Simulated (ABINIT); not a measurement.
# Al2Pd (Fm-3m) in ABINIT: optical spectrum with LDA-PZ

Aim: the optical spectrum of Al2Pd with LDA-PZ.

All numbers are computed with ABINIT 10.8.3 (patched build); they aren't measurements. Logs are shortened: lines on timing, memory, paths and dates and some standing lists are left out, and cuts for length are marked. The log counts tension as positive stress, the text compression.

## 1. Starting point

The structure is cubic, space group Fm-3m (No. 225). Conventional cell: a = 5.899 Å, b = 5.899 Å, c = 5.899 Å, α = 90.00°, β = 90.00°, γ = 90.00°. Pd (site symmetry m-3m) is surrounded by 8 Al at 2.55 Å. Al (site symmetry -43m) has 4 Pd at 2.55 Å as nearest neighbours.

The cell comes from a database or a generator and needn't be the stable form of this composition.

## 2. Optical spectrum, LDA-PZ

run.abi reads:

```
# Datasets
ndtset 3

# Pseudopotentials
pp_dirpath "./"
pseudos "Pd.upf, Al.upf"

# Structure
acell 4.1712732025 4.1712732025 4.1712732025 Angstrom
rprim
     0.0000000000     0.7071067812     0.7071067812
     0.7071067812     0.0000000000     0.7071067812
     0.7071067812     0.7071067812     0.0000000000
ntypat 2
znucl 46 13
natom 3
typat 1 2 2
xred
            0.0            0.0            0.0
            3/4            3/4            3/4
            1/4            1/4            1/4

# Plane-wave basis
ecut 1115.666836 eV

# k points
ngkpt 8 8 8
nshiftk 4
shiftk
     0.5000000000     0.5000000000     0.5000000000
     0.5000000000     0.0000000000     0.0000000000
     0.0000000000     0.5000000000     0.0000000000
     0.0000000000     0.0000000000     0.5000000000
istwfk *1

# Exchange and correlation
ixc 2

# Bands and occupations
occopt 3
tsmear 0.136 eV

# SCF cycle
nstep 80

# Output
iomode 3
prteig 0
prtebands 0

# Dataset 1: ground state
nband1 16
tolvrs1 1.0e-12
prtden1 1
prtwf1 0
kptopt1 1

# Dataset 2: empty bands at fixed density
iscf2 -3
getden2 1
nband2 22
nbdbuf2 4
tolwfr2 1.0e-12
nstep2 120
prtden2 0
kptopt2 1

# Dataset 3: wave functions and velocity matrix elements in the full zone
optdriver3 8
wfk_task3 "wfk_optics_fullbz"
getwfk3 2
nband3 18
kptopt3 1
prtevk3 1
inclvkb3 2
```

optic.abi reads:

```
&FILES
 ddkfile_1 = 'runo_DS3_1_EVK.nc',
 ddkfile_2 = 'runo_DS3_2_EVK.nc',
 ddkfile_3 = 'runo_DS3_3_EVK.nc',
 wfkfile = 'runo_DS3_WFK.nc'
/
&PARAMETERS
 broadening = 0.005512,
 domega = 0.002,
 maxomega = 0.8,
 scissor = 0.000000,
 tolerance = 0.002
/
&COMPUTATIONS
 num_lin_comp = 1,
 lin_comp = 11,
 num_nonlin_comp = 0
/
```

Potentials or basis: PseudoDojo NC SR LDA v0.4.1 standard.

Command:

```console
$ mpirun --bind-to none -np 4 abinit run.abi > log 2>&1
$ optic optic.abi > optic.log 2>&1
```

run.abo:

```text
.Version 10.8.3 of ABINIT
 DATASET    1 : space group Fm -3 m (#225); Bravais cF (face-center cubic)
================================================================================
 Values of the parameters that define the memory need for DATASET  1.
     intxc =       0    ionmov =       0      iscf =       7    lmnmax =       6
     lnmax =       6     mgfft =      48  mpssoang =       3    mqgrid =    3001
     natom =       3  nloc_mem =       1    nspden =       1   nspinor =       1
    nsppol =       1      nsym =      48    n1xccc =    2501    ntypat =       2
    occopt =       3   xclevel =       1
       mpw =        4365          nfft =      110592          nkpt =          60
================================================================================
================================================================================
[... 13 lines left out ...]
 DATASET    3 : space group Fm -3 m (#225); Bravais cF (face-center cubic)
================================================================================
 Values of the parameters that define the memory need for DATASET  3.
     intxc =       0    ionmov =       0      iscf =       7    lmnmax =       6
     lnmax =       6     mgfft =      48  mpssoang =       3    mqgrid =    3001
     natom =       3  nloc_mem =       1    nspden =       1   nspinor =       1
    nsppol =       1      nsym =      48    n1xccc =    2501    ntypat =       2
    occopt =       3   xclevel =       1
       mpw =        4365          nfft =      110592          nkpt =          60
================================================================================
================================================================================

--------------------------------------------------------------------------------
------------- Echo of variables that govern the present computation ------------
--------------------------------------------------------------------------------
 -outvars: echo values of preprocessed input variables --------
            acell      7.8825639491E+00  7.8825639491E+00  7.8825639491E+00 Bohr
              amu      1.06420000E+02  2.69815390E+01
             ecut      4.10000000E+01 Hartree
           getden1          0
           getden2          1
           getden3          0
           getwfk1          0
           getwfk2          0
           getwfk3          2
             iscf1          7
             iscf2         -3
             iscf3          7
              ixc           2
           jdtset        1    2    3
                       outvar_i_n : Printing only first  50 k-points.
         kptrlatt        8   -8    8     -8    8    8     -8   -8    8
          kptrlen      8.91810307E+01
            natom           3
            nband1         16
            nband2         22
            nband3         18
           nbdbuf1          0
           nbdbuf2          4
           nbdbuf3          0
           ndtset           3
            ngfft          48      48      48
             nkpt          60
            nstep1         80
            nstep2        120
            nstep3         80
             nsym          48
           ntypat           2
                       prtocc : prtvol=0, do not print more k-points.
                       prtocc : prtvol=0, do not print more k-points.
                       prtocc : prtvol=0, do not print more k-points.
           occopt           3
        optdriver1          0
        optdriver2          0
        optdriver3          8
           prtden1          1
           prtden2          0
           prtden3          1
        prtebands           0
           prteig           0
           prtevk1          0
           prtevk2          0
           prtevk3          1
            prtwf1          0
            prtwf2          1
            prtwf3          1
            rprim      0.0000000000E+00  7.0710678120E-01  7.0710678120E-01
                       7.0710678120E-01  0.0000000000E+00  7.0710678120E-01
                       7.0710678120E-01  7.0710678120E-01  0.0000000000E+00
           shiftk      5.00000000E-01  5.00000000E-01  5.00000000E-01
          spgroup         225
           tolvrs1     1.00000000E-12
           tolvrs2     0.00000000E+00
           tolvrs3     0.00000000E+00
           tolwfr1     0.00000000E+00
           tolwfr2     1.00000000E-12
           tolwfr3     0.00000000E+00
           tsmear      4.99790782E-03 Hartree
            typat      1  2  2
         wfk_task1          0
         wfk_task2          0
         wfk_task3          7
                       outvars : Printing only first  50 k-points.
           xangst      0.0000000000E+00  0.0000000000E+00  0.0000000000E+00
                       4.4243033516E+00  4.4243033516E+00  4.4243033516E+00
                       1.4747677839E+00  1.4747677839E+00  1.4747677839E+00
            xcart      0.0000000000E+00  0.0000000000E+00  0.0000000000E+00
                       8.3607216324E+00  8.3607216324E+00  8.3607216324E+00
                       2.7869072108E+00  2.7869072108E+00  2.7869072108E+00
             xred      0.0000000000E+00  0.0000000000E+00  0.0000000000E+00
                       7.5000000000E-01  7.5000000000E-01  7.5000000000E-01
                       2.5000000000E-01  2.5000000000E-01  2.5000000000E-01
            znucl       46.00000   13.00000

================================================================================

[... 210 lines left out ...]
iteration_state: {dtset: 2, }
solver: {iscf: -3, nstep: 120, nline: 4, wfoptalg: 0, }
tolerances: {tolwfr: 1.00E-12, }
...

     iter   Etot(hartree)      deltaE(h)  residm     vres2
 Non-SCF case, kpt    1 ( -0.06250 -0.12500  0.00000), residuals and eigenvalues=
  7.95E-13  1.90E-13  3.44E-13  2.01E-13  4.75E-13  3.81E-13  8.85E-13  4.36E-13
  3.35E-13  7.23E-13  5.34E-13  3.67E-13  9.09E-13  6.10E-13  9.69E-13  5.60E-13
  8.16E-13  6.62E-13  6.66E-13  4.02E-13  6.70E-07  8.46E-05
 -2.8322E+00 -1.5759E+00 -1.5759E+00 -1.5759E+00 -4.8125E-02  1.1509E-01
  1.2108E-01  1.2111E-01  1.5820E-01  1.6118E-01  3.7039E-01  3.9577E-01
  4.0890E-01  4.3477E-01  4.7780E-01  4.9262E-01  5.1964E-01  5.2849E-01
  5.3306E-01  5.3770E-01  6.3035E-01  6.6489E-01
 prteigrs : prtvol=0 or 1, do not print more k-points.

--- !ResultsGS
iteration_state: {dtset: 2, }
comment   : Summary of ground state results
lattice_vectors:
- [  0.0000000,   5.5738144,   5.5738144, ]
- [  5.5738144,   0.0000000,   5.5738144, ]
- [  5.5738144,   5.5738144,   0.0000000, ]
lattice_lengths: [   7.88256,    7.88256,    7.88256, ]
lattice_angles: [ 60.000,  60.000,  60.000, ] # degrees, (23, 13, 12)
lattice_volume:   3.4632792E+02
convergence: {deltae:  0.000E+00, res2:  0.000E+00, residm:  9.981E-13, diffor:  0.000E+00, }
etotal    :  -1.39754616E+02
entropy   :   0.00000000E+00
fermie    :   2.96629388E-01
cartesian_stress_tensor: null
pressure_GPa: null
xred      :
- [  0.0000E+00,   0.0000E+00,   0.0000E+00, Pd]
- [  7.5000E-01,   7.5000E-01,   7.5000E-01, Al]
- [  2.5000E-01,   2.5000E-01,   2.5000E-01, Al]
cartesian_forces: null
force_length_stats: {min: null, max: null, mean: null, }
...

 Integrated electronic density in atomic spheres:
 ------------------------------------------------
 Atom  Sphere_radius  Integrated_density
    1        2.00000         15.33065705
    2        2.00000          0.90634958
    3        2.00000          0.90634958
================================================================================

 ----iterations are completed or convergence reached----

 Mean square residual over all n,k,spin=   49.748E-14; max=  99.808E-14
 reduced coordinates (array xred) for    3 atoms
       0.000000000000      0.000000000000      0.000000000000
       0.750000000000      0.750000000000      0.750000000000
       0.250000000000      0.250000000000      0.250000000000

 cartesian coordinates (angstrom) at end:
    1      0.00000000000000     0.00000000000000     0.00000000000000
    2      4.42430335158839     4.42430335158839     4.42430335158839
    3      1.47476778386280     1.47476778386280     1.47476778386280
 length scales=  7.882563949063  7.882563949063  7.882563949063 bohr
              =  4.171273202500  4.171273202500  4.171273202500 angstroms
 Eigenvalues (hartree) for nkpt=  60  k points:
 kpt#   1, nband= 22, wtk=  0.01172, kpt= -0.0625 -0.1250  0.0000 (reduced coord)
  -2.83216   -1.57593   -1.57592   -1.57592   -0.04812    0.11509    0.12108    0.12111
   0.15820    0.16118    0.37039    0.39577    0.40890    0.43477    0.47780    0.49262
   0.51964    0.52849    0.53306    0.53770    0.63035    0.66489
      occupation numbers for kpt#   1
   2.00000    2.00000    2.00000    2.00000    2.00000    2.00000    2.00000    2.00000
   2.00000    2.00000    0.00000    0.00000    0.00000    0.00000    0.00000    0.00000
   0.00000    0.00000    0.00000    0.00000    0.00000    0.00000
 prteigrs : prtvol=0 or 1, do not print more k-points.

--- !EnergyTerms
iteration_state     : {dtset: 2, }
comment             : Components of total free energy in Hartree
kinetic             :  4.70289672770486E+01
hartree             :  4.68310443422145E+01
xc                  : -2.27547394236553E+01
Ewald energy        : -7.89789566714158E+01
psp_core            :  1.90053384901775E+00
local_psp           : -1.35586392336145E+02
non_local_psp       :  1.80752357304945E+00
internal            : -1.39752019389886E+02
'-kT*entropy'       : -2.59617399794612E-03
total_energy        : -1.39754615563884E+02
...

--- !EnergyTermsDC
iteration_state     : {dtset: 2, }
comment             : '"Double-counting" decomposition of free energy'
band_energy         : -1.27726873928870E+01
Ewald energy        : -7.89789566714158E+01
psp_core            :  1.90053384901775E+00
xc_dc               : -4.99009096259501E+01
internal            : -1.39752019841235E+02
'-kT*entropy'       : -2.59617399794612E-03
total_energy_dc     : -1.39754616015233E+02
...

================================================================================
== DATASET  3 ==================================================================

--- !DatasetInfo
iteration_state: {dtset: 3, }
dimensions: {natom: 3, nkpt: 60, mband: 18, nsppol: 1, nspinor: 1, nspden: 1, mpw: 4365, }
cutoff_energies: {ecut:  41.0, pawecutdg:  -1.0, }
electrons: {nelect:   2.40000000E+01, charge:   0.00000000E+00, occopt:   3.00000000E+00, tsmear:   4.99790782E-03, }
meta: {optdriver: 8, wfk_task: 7, }
...

 mkfilename : getwfk/=0, take file _WFK from output of DATASET   2.

 Exchange-correlation functional for the present dataset will be:
  LDA: Perdew-Zunger-Ceperley-Alder - ixc=2
  J.P.Perdew and A.Zunger, PRB 23, 5048 (1981)

--------------------------------------------------------------------------------

 Computation of velocity matrix elements (DDK)

 Parameters extracted from the Abinit header:
    ecut:     41.0
    nkpt:    2048
    mband:   22
    nsppol:  1
    nspinor: 1
    useylm:  0
    inclvkb: 2
    bmin: 1, bmax: 22
    Computing diagonal and off-diagonal matrix elements
    Between band index bmin: 1, bmax: 22

== END DATASET(S) ==============================================================
================================================================================

 -outvars: echo values of variables after computation  --------
            acell      7.8825639491E+00  7.8825639491E+00  7.8825639491E+00 Bohr
           etotal1    -1.3975461602E+02
           etotal2    -1.3975461602E+02
           etotal3     0.0000000000E+00
            fcart1    -0.0000000000E+00 -0.0000000000E+00 -0.0000000000E+00
                      -0.0000000000E+00 -0.0000000000E+00 -0.0000000000E+00
                      -0.0000000000E+00 -0.0000000000E+00 -0.0000000000E+00
            fcart3     0.0000000000E+00  0.0000000000E+00  0.0000000000E+00
                       0.0000000000E+00  0.0000000000E+00  0.0000000000E+00
                       0.0000000000E+00  0.0000000000E+00  0.0000000000E+00
            rprim      0.0000000000E+00  7.0710678120E-01  7.0710678120E-01
                       7.0710678120E-01  0.0000000000E+00  7.0710678120E-01
                       7.0710678120E-01  7.0710678120E-01  0.0000000000E+00
           strten1     1.2801762164E-04  1.2801762164E-04  1.2801762164E-04
                       0.0000000000E+00  0.0000000000E+00  0.0000000000E+00
           strten3     0.0000000000E+00  0.0000000000E+00  0.0000000000E+00
                       0.0000000000E+00  0.0000000000E+00  0.0000000000E+00
           xangst      0.0000000000E+00  0.0000000000E+00  0.0000000000E+00
                       4.4243033516E+00  4.4243033516E+00  4.4243033516E+00
                       1.4747677839E+00  1.4747677839E+00  1.4747677839E+00
             xred      0.0000000000E+00  0.0000000000E+00  0.0000000000E+00
                       7.5000000000E-01  7.5000000000E-01  7.5000000000E-01
                       2.5000000000E-01  2.5000000000E-01  2.5000000000E-01
 Calculation completed.
```

It took 2.1 min on 4 MPI ranks of Arm Neoverse V2, shared host; peak memory 4.1 GiB.

What came out:

```
Free energy : -3802.9168 eV
Pressure    : -3.8 GPa
```

Dielectric function (mean over the directions given):
| energy (eV) | real part | imaginary part |
| --- | --- | --- |
| 0.33 | 19.67 | 17.83 |
| 1.31 | 1.37 | 7.45 |
| 2.29 | 6.87 | 3.79 |
| 3.37 | 5.24 | 11.06 |
| 4.35 | 0.10 | 7.18 |
| 5.44 | -0.69 | 4.01 |
| 6.42 | 0.68 | 3.05 |
| 7.51 | 0.72 | 3.31 |
| 8.49 | -0.88 | 3.66 |
| 9.58 | -0.28 | 2.29 |
| 10.56 | -0.50 | 1.94 |
| 11.65 | -0.53 | 1.47 |
| 12.63 | -0.34 | 1.16 |
| 13.71 | -0.42 | 1.00 |
| 14.69 | -0.24 | 0.65 |
| 15.78 | -0.12 | 0.54 |
| 16.76 | -0.01 | 0.44 |
| 17.85 | -0.03 | 0.25 |
| 18.83 | 0.11 | 0.09 |
| 19.92 | 0.27 | 0.05 |

Caveat: the intraband (Drude) term is left out; spectra need much finer meshes, so this one isn't converged; independent-particle spectra lack excitons.
